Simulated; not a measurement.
**CHFSe: a spread of methods and bases**

Aim: run CHFSe under a spread of inputs, and see what each costs and gives.

Computed with an electronic-structure code, Gaussian basis. Level: the settings change from run to run.

## (1) The molecule

The structure was relaxed beforehand with PBE0-D4 in a triple-zeta def2 set.

SMILES `FC=[Se]`, 4 atoms, charge 0, spin multiplicity 1.

Atoms are counted from 1 here; the program's logs count them from 0.

Bond lengths: F1–C2 1.319 Å, C2–Se3 1.735 Å, C2–H4 1.089 Å. Angles: F1–C2–Se3 124.2°, F1–C2–H4 110.3°, Se3–C2–H4 125.4°.

Geometry (Å):

```
F    -1.1573   -0.3888    0.5081
C    -0.0488    0.0474   -0.0590
Se    1.5390   -0.5385    0.3229
H    -0.2775    0.8195   -0.7923
```

## (2) BHLYP/def2-mTZVP

Options: a point charge of 0.50 e beside it, D3(BJ) with three-body dispersion.

Contents of in.yaml:

```yaml
crystal:
  periodic: [false, false, false]
  atoms:
    - {symbol: F, position_ang: [-1.157296, -0.388769, 0.508071]}
    - {symbol: C, position_ang: [-0.048794, 0.047445, -0.059029]}
    - {symbol: Se, position_ang: [1.538974, -0.538522, 0.322884]}
    - {symbol: H, position_ang: [-0.277484, 0.819547, -0.792326]}
basis:
  gaussian: {orbitals: def2-mTZVP, point_charges: [{charge: 0.50, position_ang: [6.063, -0.090, 0.595]}]}
hamiltonian: {xc: {name: BHLYP}, dispersion: d3bjatm}
output: {forces: true}
```

Run with:

```sh
dft run in.yaml --threads 2 --pin off --events-out ev --progress --plain --max-ram 4352MiB
```

The program printed:

```text
Functional definition: BHLYP
  name "BHLYP"
  cite "Becke, J. Chem. Phys. 98, 1372 (1993) doi:10.1063/1.464304"
  cite "Becke, Phys. Rev. A 38, 3098 (1988) doi:10.1103/PhysRevA.38.3098"
  cite "Lee, Yang & Parr, Phys. Rev. B 37, 785 (1988) doi:10.1103/PhysRevB.37.785"
  parameter a = 0.5
  exchange = (1 - a)*b88_x + a*exact_x
  correlation = lyp_c
684 factors; integrals over basis functions are off by at most 1.1e-3 eV
mean field evaluation 1: about -69117.3223 eV, gradient 1.9e1 eV
mean field evaluation 2: about -69117.4263 eV, gradient 1.9e1 eV
mean field evaluation 4: about -69117.8890 eV, gradient 1.2e0 eV
mean field evaluation 8: about -69117.9139 eV, gradient 1.4e-1 eV
mean field evaluation 16: about -69117.9140 eV, gradient 6.3e-5 eV
mean field -69117.91399303 eV, -2540.0364894391 hartree, gradient 6.3e-5 eV, S^2 0.000000; 0 other end points of the search recorded, 0 dependent functions left out
the calculation of the forces begins
reference -69117.91411397 eV, -2540.0364938837 hartree; 25, 25 occupied and 52, 52 virtual orbitals, 684 factors
Total energy: -69118.00369840 eV, -2540.0397860508 hartree
Atom 0 at    -1.157296    -0.388769     0.508071 Å, force     0.472964     0.125061    -0.196102 eV/Å
Atom 1 at    -0.048794     0.047445    -0.059029 Å, force    -0.391502     0.173246    -0.088944 eV/Å
Atom 2 at     1.538974    -0.538522     0.322884 Å, force    -0.159723     0.006516     0.006984 eV/Å
Atom 3 at    -0.277484     0.819547    -0.792326 Å, force     0.093630    -0.308018     0.283799 eV/Å
Dipole moment:    -0.203106     0.229395    -0.217430 e Å
```

Wall time 1.2 s (2 threads of Arm Neoverse V1, shared host).

Largest force 0.527 eV/Å, dipole 1.80 D.

## (3) revPBE0/def2-TZVPD

Set apart from the defaults: a point charge of -1.00 e beside it, D3(BJ) with three-body dispersion.

Changes to in.yaml since step 2:

```diff
@@ -8,4 +8,3 @@
 basis:
-  gaussian: {orbitals: def2-mTZVP, point_charges: [{charge: 0.50, position_ang: [6.063, -0.090, 0.595]}]}
-hamiltonian: {xc: {name: BHLYP}, dispersion: d3bjatm}
-output: {forces: true}
+  gaussian: {orbitals: def2-TZVPD, point_charges: [{charge: -1.00, position_ang: [4.180, 0.816, -0.512]}]}
+hamiltonian: {xc: {name: revPBE0}, dispersion: d3bjatm}
```

Launched as before.

The program printed (excerpt; [...] marks lines left out):

```text
Functional definition: revPBE0
  name "revPBE0"
  cite "Zhang & Yang, Phys. Rev. Lett. 80, 890 (1998) doi:10.1103/PhysRevLett.80.890"
  cite "Adamo & Barone, J. Chem. Phys. 110, 6158 (1999) doi:10.1063/1.478522"
  cite "Perdew, Burke & Ernzerhof, Phys. Rev. Lett. 77, 3865 (1996) doi:10.1103/PhysRevLett.77.3865"
[...]
875 factors; their error is unknown
[...]
mean field -69114.27775262 eV, -2539.9028600688 hartree, gradient 1.3e-5 eV, S^2 0.000000; 0 other end points of the search recorded, 0 dependent functions left out
reference -69114.27780897 eV, -2539.9028621396 hartree; 25, 25 occupied and 118, 118 virtual orbitals, 875 factors
Total energy: -69114.40988595 eV, -2539.9077158792 hartree
```

It took 1.8 s on 2 threads of Arm Neoverse V1, shared host.

## (4) B97/def2-mTZVP

Set apart from the defaults: charge +1, multiplicity 2, relativity set to none, high accuracy, the search for lower states set to full.

Changes to in.yaml since step 3:

```diff
@@ -8,3 +8,8 @@
 basis:
-  gaussian: {orbitals: def2-TZVPD, point_charges: [{charge: -1.00, position_ang: [4.180, 0.816, -0.512]}]}
-hamiltonian: {xc: {name: revPBE0}, dispersion: d3bjatm}
+  gaussian: {orbitals: def2-mTZVP}
+total_charge: 1
+magnetization: {spin_polarized: true, initial_magnetization: 1}
+hamiltonian: {xc: {name: B97}, pseudopotentials: {relativity: none}}
+accuracy: high
+scf: {lower_state_search: full}
+output: {forces: true}
```

Launched as before.

The program printed (excerpt; [...] marks lines left out):

```text
Functional definition: B97
  name "B97"
  cite "Becke, J. Chem. Phys. 107, 8554 (1997) doi:10.1063/1.475007"
[...]
      + integral(e_c_pw_opposite_spin*poly(b97_u_opposite, cos0, cos1, cos2))
1386 factors; integrals over basis functions are off by at most 4.7e-9 eV
[...]
mean field -69106.20613726 eV, -2539.6062336754 hartree, gradient 9.6e-8 eV, S^2 0.760744; 6 other end points of the search recorded, 0 dependent functions left out
[...]
reference -69106.20613904 eV, -2539.6062337408 hartree; 25, 24 occupied and 52, 53 virtual orbitals, 1386 factors
Total energy: -69106.20613904 eV, -2539.6062337408 hartree
Atom 0 at    -1.157296    -0.388769     0.508071 Å, force     1.357392     0.227683    -0.392154 eV/Å
Atom 1 at    -0.048794     0.047445    -0.059029 Å, force    -3.112294     0.114329     0.271489 eV/Å
Atom 2 at     1.538974    -0.538522     0.322884 Å, force     1.389916    -0.523315     0.344547 eV/Å
Atom 3 at    -0.277484     0.819547    -0.792326 Å, force     0.364985     0.181302    -0.223882 eV/Å
Dipole moment:     0.076724     0.232280    -0.238573 e Å
```

Wall time 43 s (2 threads of Arm Neoverse V1, shared host); peak memory 0.63 GiB.

Largest force 3.126 eV/Å, ⟨S²⟩ 0.761.

## (5) B3LYP/pcseg-2

Contents of in.yaml:

```yaml
crystal:
  periodic: [false, false, false]
  atoms:
    - {symbol: F, position_ang: [-1.157296, -0.388769, 0.508071]}
    - {symbol: C, position_ang: [-0.048794, 0.047445, -0.059029]}
    - {symbol: Se, position_ang: [1.538974, -0.538522, 0.322884]}
    - {symbol: H, position_ang: [-0.277484, 0.819547, -0.792326]}
basis:
  gaussian: {orbitals: pcseg-2}
hamiltonian: {xc: {name: B3LYP}}
output: {forces: true}
```

The command is unchanged.

The program printed (excerpt; [...] marks lines left out):

```text
Functional definition: B3LYP
  name "B3LYP"
  cite "Stephens, Devlin, Chabalowski & Frisch, J. Phys. Chem. 98, 11623 (1994) doi:10.1021/j100096a001"
  cite "Becke, Phys. Rev. A 38, 3098 (1988) doi:10.1103/PhysRevA.38.3098"
  cite "Lee, Yang & Parr, Phys. Rev. B 37, 785 (1988) doi:10.1103/PhysRevB.37.785"
  cite "Vosko, Wilk & Nusair, Can. J. Phys. 58, 1200 (1980) doi:10.1139/p80-159"
[...]
761 factors; their error is unknown
[...]
mean field -69122.58125359 eV, -2540.2080081010 hartree, gradient 2.1e-5 eV, S^2 0.000000; 0 other end points of the search recorded, 0 dependent functions left out
[...]
reference -69122.58145108 eV, -2540.2080153585 hartree; 25, 25 occupied and 92, 92 virtual orbitals, 761 factors
Total energy: -69122.58145108 eV, -2540.2080153585 hartree
Atom 0 at    -1.157296    -0.388769     0.508071 Å, force    -0.413925    -0.143171     0.192315 eV/Å
Atom 1 at    -0.048794     0.047445    -0.059029 Å, force     0.019457     0.351104    -0.348700 eV/Å
Atom 2 at     1.538974    -0.538522     0.322884 Å, force     0.387121    -0.135904     0.086248 eV/Å
Atom 3 at    -0.277484     0.819547    -0.792326 Å, force     0.007348    -0.072030     0.070137 eV/Å
Dipole moment:    -0.084049     0.191953    -0.178948 e Å
```

It took 1.6 s on 2 threads of Arm Neoverse V1, shared host.

Largest force 0.495 eV/Å, dipole 1.32 D.

## (6) B3LYP/def2-SVPD

Set apart from the defaults: atoms shaken by 0.08 Å, a grid of angular degree 47, a point charge of 0.50 e beside it.

Contents of in.yaml:

```yaml
crystal:
  periodic: [false, false, false]
  atoms:
    - {symbol: F, position_ang: [-1.129314, -0.454383, 0.497947]}
    - {symbol: C, position_ang: [-0.078654, 0.084287, -0.133260]}
    - {symbol: Se, position_ang: [1.592470, -0.576701, 0.363742]}
    - {symbol: H, position_ang: [-0.285185, 0.843403, -0.745313]}
basis:
  gaussian: {orbitals: def2-SVPD, final_grid: {core_spheres: 20, valence_spheres: 16, degree: 47}, point_charges: [{charge: 0.50, position_ang: [6.512, -0.520, -0.209]}]}
hamiltonian: {xc: {name: B3LYP}}
output: {forces: true}
```

The command is unchanged.

The program printed (excerpt; [...] marks lines left out):

```text
Functional definition: B3LYP
  name "B3LYP"
  cite "Stephens, Devlin, Chabalowski & Frisch, J. Phys. Chem. 98, 11623 (1994) doi:10.1021/j100096a001"
  cite "Becke, Phys. Rev. A 38, 3098 (1988) doi:10.1103/PhysRevA.38.3098"
  cite "Lee, Yang & Parr, Phys. Rev. B 37, 785 (1988) doi:10.1103/PhysRevB.37.785"
  cite "Vosko, Wilk & Nusair, Can. J. Phys. 58, 1200 (1980) doi:10.1139/p80-159"
[...]
893 factors; integrals over basis functions are off by at most 9.0e-4 eV
[...]
mean field -69108.66795853 eV, -2539.6967039385 hartree, gradient 4.0e-5 eV, S^2 0.000000; 0 other end points of the search recorded, 0 dependent functions left out
[...]
reference -69108.66818747 eV, -2539.6967123519 hartree; 25, 25 occupied and 67, 67 virtual orbitals, 893 factors
Total energy: -69108.66818747 eV, -2539.6967123519 hartree
Atom 0 at    -1.129314    -0.454383     0.497947 Å, force     0.250891     0.717134    -0.861332 eV/Å
Atom 1 at    -0.078654     0.084287    -0.133260 Å, force     3.223276    -5.245778     4.801656 eV/Å
Atom 2 at     1.592470    -0.576701     0.363742 Å, force    -2.324636     1.174370    -1.061733 eV/Å
Atom 3 at    -0.285185     0.843403    -0.745313 Å, force    -1.127747     3.348068    -2.874135 eV/Å
Dipole moment:    -0.267256     0.231685    -0.179224 e Å
```

It took 2.5 s on 2 threads of Arm Neoverse V1, shared host.

Largest force 7.808 eV/Å, dipole 1.90 D.

## (7) HSE06/6-31G

This run has atoms shaken by 0.03 Å, D3(BJ) dispersion.

Contents of in.yaml:

```yaml
crystal:
  periodic: [false, false, false]
  atoms:
    - {symbol: F, position_ang: [-1.156769, -0.379685, 0.472605]}
    - {symbol: C, position_ang: [-0.019227, 0.066599, -0.088156]}
    - {symbol: Se, position_ang: [1.542432, -0.540875, 0.286997]}
    - {symbol: H, position_ang: [-0.257192, 0.816384, -0.808358]}
basis:
  gaussian: {orbitals: 6-31G}
hamiltonian: {xc: {name: HSE06}, dispersion: d3bj}
```

The command is unchanged.

The program printed (excerpt; [...] marks lines left out):

```text
Functional definition: HSE06
  name "HSE06"
  cite "Heyd, Scuseria & Ernzerhof, J. Chem. Phys. 118, 8207 (2003) doi:10.1063/1.1564060"
  cite "Krukau, Vydrov, Izmaylov & Scuseria, J. Chem. Phys. 125, 224106 (2006) doi:10.1063/1.2404663"
  cite "Heyd & Scuseria, J. Chem. Phys. 120, 7274 (2004) doi:10.1063/1.1668634"
  cite "Ernzerhof & Perdew, J. Chem. Phys. 109, 3313 (1998) doi:10.1063/1.476928"
  cite "Perdew, Burke & Ernzerhof, Phys. Rev. Lett. 77, 3865 (1996) doi:10.1103/PhysRevLett.77.3865"
  parent pbe
[...]
  # The whole range is PBE's own exchange, as in plane waves. The composition of these papers is wPBEh.
[...]
484 factors; integrals over basis functions are off by at most 4.6e-4 eV
50 factors; integrals over basis functions are off by at most 4.1e-7 eV
[...]
mean field -69096.00637466 eV, -2539.2313993136 hartree, gradient 2.7e-5 eV, S^2 0.000000; 0 other end points of the search recorded, 0 dependent functions left out
reference -69096.00639566 eV, -2539.2314000851 hartree; 25, 25 occupied and 24, 24 virtual orbitals, 484 factors
Total energy: -69096.04491929 eV, -2539.2328158027 hartree
```

It took 0.75 s on 2 threads of Arm Neoverse V1, shared host.

## (8) r2SCAN/pcseg-2

Set apart from the defaults: a point charge of 0.50 e beside it, the search for lower states set to light.

Contents of in.yaml:

```yaml
crystal:
  periodic: [false, false, false]
  atoms:
    - {symbol: F, position_ang: [-1.157296, -0.388769, 0.508071]}
    - {symbol: C, position_ang: [-0.048794, 0.047445, -0.059029]}
    - {symbol: Se, position_ang: [1.538974, -0.538522, 0.322884]}
    - {symbol: H, position_ang: [-0.277484, 0.819547, -0.792326]}
basis:
  gaussian: {orbitals: pcseg-2, point_charges: [{charge: 0.50, position_ang: [4.351, -0.428, -0.033]}]}
hamiltonian: {xc: {name: r2SCAN}}
scf: {lower_state_search: light}
```

The command is unchanged.

The program printed:

```text
Functional definition: r2SCAN
  name "r2SCAN"
  cite "Furness, Kaplan, Ning, Perdew & Sun, J. Phys. Chem. Lett. 11, 8208 (2020) doi:10.1021/acs.jpclett.0c02405"
  cite "Furness, Kaplan, Ning, Perdew & Sun, J. Phys. Chem. Lett. 11, 9248 (2020) doi:10.1021/acs.jpclett.0c03077"
  parent r2scan
  parameter k0 = 0.174
  parameter k1 = 0.065
  parameter a1 = 4.9479
  exchange = r2scan_x(k0 = k0, k1 = k1, a1 = a1)
  correlation = r2scan_c
737 factors; their error is unknown
mean field evaluation 1: about -69117.5816 eV, gradient 3.0e1 eV
mean field evaluation 2: about -69111.7049 eV, gradient 5.2e1 eV
mean field evaluation 4: about -69119.4554 eV, gradient 2.7e0 eV
mean field evaluation 8: about -69119.4327 eV, gradient 3.2e-1 eV
mean field evaluation 16: about -69119.4329 eV, gradient 2.9e-5 eV
mean field -69119.43285699 eV, -2540.0923066601 hartree, gradient 2.9e-5 eV, S^2 0.000000; 0 other end points of the search recorded, 0 dependent functions left out
reference -69119.43286575 eV, -2540.0923069821 hartree; 25, 25 occupied and 92, 92 virtual orbitals, 737 factors
Total energy: -69119.43286575 eV, -2540.0923069821 hartree
```

It took 1.9 s on 2 threads of Arm Neoverse V1, shared host.

## (9) wB97M-V/cc-pVTZ-DK

Options: relativity set to scalar.

Changes to in.yaml since step 8:

```diff
@@ -8,4 +8,3 @@
 basis:
-  gaussian: {orbitals: pcseg-2, point_charges: [{charge: 0.50, position_ang: [4.351, -0.428, -0.033]}]}
-hamiltonian: {xc: {name: r2SCAN}}
-scf: {lower_state_search: light}
+  gaussian: {orbitals: cc-pVTZ-DK}
+hamiltonian: {xc: {name: wB97M-V}, pseudopotentials: {relativity: scalar}}
```

The command is unchanged.

The program printed (excerpt; [...] marks lines left out):

```text
Functional definition: wB97M-V
  name "wB97M-V"
  cite "Mardirossian & Head-Gordon, J. Chem. Phys. 144, 214110 (2016) doi:10.1063/1.4952647"
  cite "Becke, J. Chem. Phys. 107, 8554 (1997) doi:10.1063/1.475007"
  cite "Vydrov & Van Voorhis, J. Chem. Phys. 133, 244103 (2010) doi:10.1063/1.3521275"
  # Of w^i u^j: cxij and so on, Table III.
[...]
  gx(w, u) = 1 - cx + cx01*u + cx10*w
  gss(w, u) = css00 + css04*u^4 + css10*w + css20*w^2 + css43*w^4*u^3
  gos(w, u) = cos00 + cos10*w + (cos20 + cos21*u)*w^2 + (cos60 + cos61*u)*w^6
[...]
      + integral(e_c_pw_mod_opposite_spin*gos(b97_w_opposite, b97_u_opposite)) + vv10(b, c)
778 factors; their error is unknown
137 factors; integrals over basis functions are off by at most 6.0e-5 eV
[...]
mean field -69887.30909698 eV, -2568.3112379945 hartree, gradient 2.5e-5 eV, S^2 0.000000; 0 other end points of the search recorded, 0 dependent functions left out
reference -69887.30912727 eV, -2568.3112391075 hartree; 25, 25 occupied and 92, 92 virtual orbitals, 778 factors
Total energy: -69887.30912727 eV, -2568.3112391075 hartree
Relativity: scalar
```

Run time: 4.5 s. Hardware: 2 threads of Arm Neoverse V1, shared host.

## (10) r2SCAN50/pcseg-2

Options: atoms shaken by 0.03 Å, D3(BJ) dispersion.

Contents of in.yaml:

```yaml
crystal:
  periodic: [false, false, false]
  atoms:
    - {symbol: F, position_ang: [-1.209714, -0.380057, 0.493161]}
    - {symbol: C, position_ang: [-0.045313, 0.006176, -0.078087]}
    - {symbol: Se, position_ang: [1.496101, -0.555333, 0.322331]}
    - {symbol: H, position_ang: [-0.278632, 0.820069, -0.773049]}
basis:
  gaussian: {orbitals: pcseg-2}
hamiltonian: {xc: {name: r2SCAN50}, dispersion: d3bj}
```

The command is unchanged.

The program printed (excerpt; [...] marks lines left out):

```text
Warning: the engine holds no damping parameters fitted to this dispersion correction and functional, so the run takes those fitted to r2scan50 beside the three-body term, which d3bj leaves out (hamiltonian.dispersion, under Limitations)
Functional definition: r2SCAN50
  name "r2SCAN50"
  cite "Bursch, Neugebauer, Ehlert & Grimme, J. Chem. Phys. 156, 134105 (2022) doi:10.1063/5.0086040"
  cite "Furness, Kaplan, Ning, Perdew & Sun, J. Phys. Chem. Lett. 11, 8208 (2020) doi:10.1021/acs.jpclett.0c02405"
  cite "Furness, Kaplan, Ning, Perdew & Sun, J. Phys. Chem. Lett. 11, 9248 (2020) doi:10.1021/acs.jpclett.0c03077"
  parent r2scan
[...]
834 factors; their error is unknown
[...]
mean field -69117.27896577 eV, -2540.0131526177 hartree, gradient 7.0e-5 eV, S^2 0.000000; 0 other end points of the search recorded, 0 dependent functions left out
reference -69117.27897115 eV, -2540.0131528153 hartree; 25, 25 occupied and 92, 92 virtual orbitals, 834 factors
Total energy: -69117.29822063 eV, -2540.0138602209 hartree
```

Wall time 2.4 s (2 threads of Arm Neoverse V1, shared host).

## (11) The runs in one table

```csv
level,charge,multiplicity,geometry,functions,energy (eV),time
BHLYP/def2-mTZVP,0,1,"relaxed, point charge",77,-69118.004,1.2 s
revPBE0/def2-TZVPD,0,1,"relaxed, point charge",143,-69114.410,1.8 s
B97/def2-mTZVP,1,2,relaxed,77,-69106.206,43 s
B3LYP/pcseg-2,0,1,relaxed,117,-69122.581,1.6 s
B3LYP/def2-SVPD,0,1,"shaken, point charge",92,-69108.668,2.5 s
HSE06/6-31G,0,1,shaken,49,-69096.045,0.75 s
r2SCAN/pcseg-2,0,1,"relaxed, point charge",117,-69119.433,1.9 s
wB97M-V/cc-pVTZ-DK,0,1,relaxed,117,-69887.309,4.5 s
r2SCAN50/pcseg-2,0,1,shaken,117,-69117.298,2.4 s
```

## (12) Outcome

| quantity | value |
| --- | --- |
| runs | 9 |
| quickest | HSE06/6-31G, 0.75 s |
| slowest | B97/def2-mTZVP, 43 s |
| spread of total energies, same state and geometry | 764.7 eV |

What this shows: B97/def2-mTZVP took 57 times as long as HSE06/6-31G. The jobs differ in tasks and options as well as level. The totals spread over 765 eV; they can't be compared across methods or bases. Some of these runs are scalar-relativistic and others not, which shifts the totals of all-electron atoms past neon by eV; core potentials, where a basis has them, take the core out of the total altogether. At the PBE0-D4/def2-TZVP geometry and in the same state, runs without warnings or point charges leave forces up to 0.50 eV/Å (B3LYP/pcseg-2).
